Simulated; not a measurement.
# C₂H₃BF₂O₂: one molecule under many settings

How do the results and run time of C₂H₃BF₂O₂ respond when the settings are drawn wide?

Method: the settings change from run to run; program: unnamed code, Gaussian basis.

### Step 1. The geometry

The structure was relaxed beforehand with PBE0-D4 in a triple-zeta def2 set.

SMILES `CC(=O)OB(F)F`, 10 atoms, charge 0, spin multiplicity 1.

Atoms are counted from 1 here; the program's logs count them from 0.

Bond lengths: C1–C2 1.491 Å, C1–H8 1.092 Å, C1–H9 1.092 Å, C1–H10 1.087 Å, C2–O3 1.190 Å, C2–O4 1.375 Å, O4–B5 1.365 Å, B5–F6 1.313 Å, B5–F7 1.315 Å. Angles: C2–C1–H8 109.6°, C2–C1–H9 109.6°, C2–C1–H10 109.8°, H8–C1–H9 107.1°, H8–C1–H10 110.4°, H9–C1–H10 110.2°, C1–C2–O3 126.8°, C1–C2–O4 110.9°, O3–C2–O4 122.2°, C2–O4–B5 124.2°, O4–B5–F6 123.3°, O4–B5–F7 117.6°, F6–B5–F7 119.0°.

Geometry (Å):

```xyz
10
charge 0, multiplicity 1
C     0.38431    0.04336    1.60830
C     0.59406    0.05611    0.13216
O     1.57026    0.41414   -0.44680
O    -0.49963   -0.45817   -0.52298
B    -0.83117   -0.16104   -1.81344
F    -0.45387    0.94080   -2.41906
F    -1.63327   -0.99188   -2.44273
H     0.14533   -0.97051    1.93489
H    -0.47108    0.67305    1.86219
H     1.27826    0.40302    2.11048
```

### Step 2. rPW86-PBE/def2-TZVPP

This run has atoms shaken by 0.08 Å.

in.yaml

```yaml
crystal:
  periodic: [false, false, false]
  atoms:
    - {symbol: C, position_ang: [0.311770, -0.108715, 1.504465]}
    - {symbol: C, position_ang: [0.499837, -0.040414, 0.243460]}
    - {symbol: O, position_ang: [1.536412, 0.491777, -0.500755]}
    - {symbol: O, position_ang: [-0.678952, -0.525136, -0.592217]}
    - {symbol: B, position_ang: [-0.811451, -0.140516, -1.911254]}
    - {symbol: F, position_ang: [-0.408326, 0.879371, -2.340861]}
    - {symbol: F, position_ang: [-1.613096, -0.953153, -2.381489]}
    - {symbol: H, position_ang: [0.081558, -1.059500, 1.793003]}
    - {symbol: H, position_ang: [-0.509831, 0.781640, 1.853444]}
    - {symbol: H, position_ang: [1.227212, 0.447075, 2.143460]}
basis:
  gaussian: {orbitals: def2-TZVPP}
hamiltonian: {xc: {name: rPW86-PBE}}
output: {forces: true}
```

Command:

```
$ dft run in.yaml --threads 4 --pin off --events-out ev --progress --plain --max-ram 10444MiB
```

Output (excerpt; [...] marks lines left out):

```text
Functional definition: rPW86-PBE
  name "rPW86-PBE"
  cite "Murray, Lee & Langreth, J. Chem. Theory Comput. 5, 2754 (2009) doi:10.1021/ct900365q"
  cite "Perdew, Burke & Ernzerhof, Phys. Rev. Lett. 77, 3865 (1996) doi:10.1103/PhysRevLett.77.3865"
  parent pbe
[...]
1320 factors; their error is unknown
[...]
mean field -12355.53561948 eV, -454.0575591330 hartree, gradient 5.3e-6 eV, S^2 0.000000; 0 other end points of the search recorded, 0 dependent functions left out
[...]
reference -12355.53573623 eV, -454.0575634237 hartree; 27, 27 occupied and 232, 232 virtual orbitals, 1320 factors
Total energy: -12355.53573623 eV, -454.0575634237 hartree
Atom 0 at     0.311770    -0.108715     1.504465 Å, force     0.242325     6.159347    10.771494 eV/Å
Atom 1 at     0.499837    -0.040414     0.243460 Å, force     4.404580     3.499384   -15.820883 eV/Å
Atom 2 at     1.536412     0.491777    -0.500755 Å, force    -5.083735    -2.935883     4.345181 eV/Å
Atom 3 at    -0.678952    -0.525136    -0.592217 Å, force     3.302319     0.506481     4.023165 eV/Å
Atom 4 at    -0.811451    -0.140516    -1.911254 Å, force    -0.484355    -4.889410     6.793880 eV/Å
Atom 5 at    -0.408326     0.879371    -2.340861 Å, force     3.383134     8.563994    -4.598289 eV/Å
Atom 6 at    -1.613096    -0.953153    -2.381489 Å, force    -4.183363    -3.715415    -4.507470 eV/Å
Atom 7 at     0.081558    -1.059500     1.793003 Å, force    -1.039941    -2.443339     1.576502 eV/Å
Atom 8 at    -0.509831     0.781640     1.853444 Å, force     1.264347    -2.658943    -0.930618 eV/Å
Atom 9 at     1.227212     0.447075     2.143460 Å, force    -1.805311    -2.086215    -1.652960 eV/Å
Dipole moment:    -0.230016    -0.011219     0.579429 e Å
```

It took 2.6 s on 4 threads of Intel Xeon 6975P-C, shared host.

Largest force 16.791 eV/Å, dipole 2.99 D.

### Step 3. B2GP-PLYP/def2-TZVP

This run has finite nuclei.

in.yaml

```yaml
crystal:
  periodic: [false, false, false]
  atoms:
    - {symbol: C, position_ang: [0.384311, 0.043362, 1.608295]}
    - {symbol: C, position_ang: [0.594065, 0.056114, 0.132162]}
    - {symbol: O, position_ang: [1.570260, 0.414142, -0.446799]}
    - {symbol: O, position_ang: [-0.499635, -0.458169, -0.522978]}
    - {symbol: B, position_ang: [-0.831171, -0.161038, -1.813440]}
    - {symbol: F, position_ang: [-0.453871, 0.940799, -2.419061]}
    - {symbol: F, position_ang: [-1.633274, -0.991878, -2.442731]}
    - {symbol: H, position_ang: [0.145332, -0.970509, 1.934886]}
    - {symbol: H, position_ang: [-0.471079, 0.673054, 1.862189]}
    - {symbol: H, position_ang: [1.278262, 0.403023, 2.110476]}
basis:
  gaussian: {orbitals: def2-TZVP, nuclear_model: gaussian}
hamiltonian: {xc: {name: B2GP-PLYP}}
output: {forces: true}
```

The command is unchanged.

Output (excerpt; [...] marks lines left out):

```text
Functional definition: B2GP-PLYP
  name "B2GP-PLYP"
  cite "Karton, Tarnopolsky, Lamère, Schatz & Martin, J. Phys. Chem. A 112, 12868 (2008) doi:10.1021/jp801805p"
  cite "Becke, Phys. Rev. A 38, 3098 (1988) doi:10.1103/PhysRevA.38.3098"
  cite "Lee, Yang & Parr, Phys. Rev. B 37, 785 (1988) doi:10.1103/PhysRevB.37.785"
[...]
1583 factors; integrals over basis functions are off by at most 1.0e-3 eV
[...]
mean field -12312.02218769 eV, -452.4584700091 hartree, gradient 3.8e-6 eV, S^2 0.000000; 0 other end points of the search recorded, 0 dependent functions left out
7 core orbitals not correlated: weight in the atoms' cores, before any rotation towards them, 1.000 or more for the frozen orbitals, at most 0.000 for the correlated occupied ones
reference -12312.02230720 eV, -452.4584744011 hartree; 20, 20 occupied and 208, 208 virtual orbitals, 1583 factors
[...]
Atom 0 at     0.384311     0.043362     1.608295 Å, force    -0.065120    -0.012620     0.210770 eV/Å
Atom 1 at     0.594065     0.056114     0.132162 Å, force    -0.056350    -0.006498     0.164080 eV/Å
Atom 2 at     1.570260     0.414142    -0.446799 Å, force     0.254251     0.094142    -0.155381 eV/Å
Atom 3 at    -0.499635    -0.458169    -0.522978 Å, force    -0.148415    -0.097796    -0.018175 eV/Å
Atom 4 at    -0.831171    -0.161038    -1.813440 Å, force    -0.013815    -0.006517    -0.017099 eV/Å
Atom 5 at    -0.453871     0.940799    -2.419061 Å, force     0.021537     0.053256    -0.029540 eV/Å
Atom 6 at    -1.633274    -0.991878    -2.442731 Å, force    -0.036555    -0.034261    -0.036965 eV/Å
Atom 7 at     0.145332    -0.970509     1.934886 Å, force     0.036979     0.107319    -0.038999 eV/Å
Atom 8 at    -0.471079     0.673054     1.862189 Å, force     0.099485    -0.059046    -0.029399 eV/Å
Atom 9 at     1.278262     0.403023     2.110476 Å, force    -0.091997    -0.037978    -0.049292 eV/Å
Dipole moment:    -0.191693    -0.059539     0.563527 e Å
```

Wall time 7 s (4 threads of Intel Xeon 6975P-C, shared host); peak memory 0.81 GiB.

Largest force 0.312 eV/Å, dipole 2.87 D.

### Step 4. CAM-B3LYP/ANO-RCC-VTZP

This run has atoms shaken by 0.03 Å, D3(BJ) dispersion, high accuracy, the search for lower states set to off.

in.yaml

```yaml
crystal:
  periodic: [false, false, false]
  atoms:
    - {symbol: C, position_ang: [0.366796, -0.010505, 1.647816]}
    - {symbol: C, position_ang: [0.577041, 0.088169, 0.129249]}
    - {symbol: O, position_ang: [1.576107, 0.407494, -0.424802]}
    - {symbol: O, position_ang: [-0.503258, -0.452688, -0.516152]}
    - {symbol: B, position_ang: [-0.811004, -0.167709, -1.788346]}
    - {symbol: F, position_ang: [-0.420595, 0.969194, -2.383751]}
    - {symbol: F, position_ang: [-1.593298, -1.034982, -2.383408]}
    - {symbol: H, position_ang: [0.126694, -0.994631, 1.923089]}
    - {symbol: H, position_ang: [-0.483458, 0.672857, 1.886213]}
    - {symbol: H, position_ang: [1.289520, 0.417179, 2.108124]}
basis:
  gaussian: {orbitals: ANO-RCC-VTZP}
hamiltonian: {xc: {name: CAM-B3LYP}, dispersion: d3bj}
accuracy: high
scf: {lower_state_search: off}
```

The command is unchanged.

Output (excerpt; [...] marks lines left out):

```text
Functional definition: CAM-B3LYP
  name "CAM-B3LYP"
  cite "Yanai, Tew & Handy, Chem. Phys. Lett. 393, 51 (2004) doi:10.1016/j.cplett.2004.06.011"
  cite "Iikura, Tsuneda, Yanai & Hirao, J. Chem. Phys. 115, 3540 (2001) doi:10.1063/1.1383587"
  cite "Becke, Phys. Rev. A 38, 3098 (1988) doi:10.1103/PhysRevA.38.3098"
  cite "Lee, Yang & Parr, Phys. Rev. B 37, 785 (1988) doi:10.1103/PhysRevB.37.785"
  cite "Vosko, Wilk & Nusair, Can. J. Phys. 58, 1200 (1980) doi:10.1139/p80-159"
[...]
  # Exact exchange under (alpha + beta erf(omega r))/r, Becke's under what is left of 1/r.
[...]
4943 factors; integrals over basis functions are off by at most 3.2e-9 eV
724 factors; integrals over basis functions are off by at most 1.4e-9 eV
[...]
mean field -12342.30398139 eV, -453.5713054021 hartree, gradient 6.1e-8 eV, S^2 0.000000; 0 other end points of the search recorded, 0 dependent functions left out
reference -12342.30400617 eV, -453.5713063126 hartree; 27, 27 occupied and 225, 225 virtual orbitals, 4943 factors
Total energy: -12342.43311248 eV, -453.5760508820 hartree
Relativity: scalar
Checks for a lower state left out: stability, starts, cluster_reference, orbital_swaps, neighbouring_geometries, increment
```

Wall time 46 s (4 threads of Intel Xeon 6975P-C, shared host); peak memory 2.6 GiB.

### Step 5. BLYP/def2-SVP

Options: relativity set to none.

in.yaml

```yaml
crystal:
  periodic: [false, false, false]
  atoms:
    - {symbol: C, position_ang: [0.384311, 0.043362, 1.608295]}
    - {symbol: C, position_ang: [0.594065, 0.056114, 0.132162]}
    - {symbol: O, position_ang: [1.570260, 0.414142, -0.446799]}
    - {symbol: O, position_ang: [-0.499635, -0.458169, -0.522978]}
    - {symbol: B, position_ang: [-0.831171, -0.161038, -1.813440]}
    - {symbol: F, position_ang: [-0.453871, 0.940799, -2.419061]}
    - {symbol: F, position_ang: [-1.633274, -0.991878, -2.442731]}
    - {symbol: H, position_ang: [0.145332, -0.970509, 1.934886]}
    - {symbol: H, position_ang: [-0.471079, 0.673054, 1.862189]}
    - {symbol: H, position_ang: [1.278262, 0.403023, 2.110476]}
basis:
  gaussian: {orbitals: def2-SVP}
hamiltonian: {xc: {name: BLYP}, pseudopotentials: {relativity: none}}
output: {forces: true}
```

The command is unchanged.

Output (excerpt; [...] marks lines left out):

```text
Functional definition: BLYP
  name "BLYP"
  cite "Becke, Phys. Rev. A 38, 3098 (1988) doi:10.1103/PhysRevA.38.3098"
  cite "Lee, Yang & Parr, Phys. Rev. B 37, 785 (1988) doi:10.1103/PhysRevB.37.785"
[...]
1226 factors; their error is unknown
[...]
mean field -12320.24777448 eV, -452.7607547482 hartree, gradient 5.5e-5 eV, S^2 0.000000; 0 other end points of the search recorded, 0 dependent functions left out
[...]
reference -12320.24807767 eV, -452.7607658904 hartree; 27, 27 occupied and 86, 86 virtual orbitals, 1226 factors
Total energy: -12320.24807767 eV, -452.7607658904 hartree
Atom 0 at     0.384311     0.043362     1.608295 Å, force     0.026833     0.006853     0.114968 eV/Å
Atom 1 at     0.594065     0.056114     0.132162 Å, force    -0.504240    -0.204298     0.628012 eV/Å
Atom 2 at     1.570260     0.414142    -0.446799 Å, force     1.500393     0.556596    -0.840996 eV/Å
Atom 3 at    -0.499635    -0.458169    -0.522978 Å, force    -0.617424    -0.414558     0.086654 eV/Å
Atom 4 at    -0.831171    -0.161038    -1.813440 Å, force    -0.037298    -0.061480     0.049687 eV/Å
Atom 5 at    -0.453871     0.940799    -2.419061 Å, force     0.227445     0.640961    -0.341458 eV/Å
Atom 6 at    -1.633274    -0.991878    -2.442731 Å, force    -0.463172    -0.509513    -0.389554 eV/Å
Atom 7 at     0.145332    -0.970509     1.934886 Å, force    -0.140215    -0.505006     0.215868 eV/Å
Atom 8 at    -0.471079     0.673054     1.862189 Å, force    -0.446724     0.304806     0.177490 eV/Å
Atom 9 at     1.278262     0.403023     2.110476 Å, force     0.454401     0.185638     0.299329 eV/Å
Dipole moment:    -0.180279    -0.052040     0.495981 e Å
```

Wall time 0.55 s (4 threads of Intel Xeon 6975P-C, shared host).

Largest force 1.808 eV/Å, dipole 2.55 D.

### Step 6. rPW86-PBE/def2-TZVPP

Options: D3(BJ) with three-body dispersion, the search for lower states set to off.

in.yaml, as its differences from that of step 5:

```diff
@@ -14,4 +14,5 @@
 basis:
-  gaussian: {orbitals: def2-SVP}
-hamiltonian: {xc: {name: BLYP}, pseudopotentials: {relativity: none}}
+  gaussian: {orbitals: def2-TZVPP}
+hamiltonian: {xc: {name: rPW86-PBE}, dispersion: d3bjatm}
+scf: {lower_state_search: off}
 output: {forces: true}
```

The command is unchanged.

Output (excerpt; [...] marks lines left out):

```text
Functional definition: rPW86-PBE
  name "rPW86-PBE"
  cite "Murray, Lee & Langreth, J. Chem. Theory Comput. 5, 2754 (2009) doi:10.1021/ct900365q"
  cite "Perdew, Burke & Ernzerhof, Phys. Rev. Lett. 77, 3865 (1996) doi:10.1103/PhysRevLett.77.3865"
  parent pbe
[...]
1320 factors; their error is unknown
[...]
mean field -12359.57884972 eV, -454.2061451038 hartree, gradient 5.0e-6 eV, S^2 0.000000; 0 other end points of the search recorded, 0 dependent functions left out
[...]
reference -12359.57896432 eV, -454.2061493151 hartree; 27, 27 occupied and 232, 232 virtual orbitals, 1320 factors
Total energy: -12359.75219557 eV, -454.2125154463 hartree
Atom 0 at     0.384311     0.043362     1.608295 Å, force    -0.024712    -0.002957     0.246158 eV/Å
Atom 1 at     0.594065     0.056114     0.132162 Å, force    -0.250144    -0.047194     0.723473 eV/Å
Atom 2 at     1.570260     0.414142    -0.446799 Å, force     1.187488     0.426400    -0.638086 eV/Å
Atom 3 at    -0.499635    -0.458169    -0.522978 Å, force    -0.629896    -0.498453     0.148273 eV/Å
Atom 4 at    -0.831171    -0.161038    -1.813440 Å, force     0.059185    -0.062742     0.173527 eV/Å
Atom 5 at    -0.453871     0.940799    -2.419061 Å, force     0.261830     0.783469    -0.428199 eV/Å
Atom 6 at    -1.633274    -0.991878    -2.442731 Å, force    -0.562102    -0.595996    -0.440739 eV/Å
Atom 7 at     0.145332    -0.970509     1.934886 Å, force    -0.029189    -0.091456     0.072757 eV/Å
Atom 8 at    -0.471079     0.673054     1.862189 Å, force    -0.086334     0.057272     0.065399 eV/Å
Atom 9 at     1.278262     0.403023     2.110476 Å, force     0.073872     0.031658     0.077436 eV/Å
Dipole moment:    -0.196284    -0.061367     0.538684 e Å
Checks for a lower state left out: stability, starts, cluster_reference, orbital_swaps, neighbouring_geometries, increment
```

Wall time 1.9 s (4 threads of Intel Xeon 6975P-C, shared host).

Largest force 1.414 eV/Å, dipole 2.77 D.

(Part 1 of 2 ends here.)
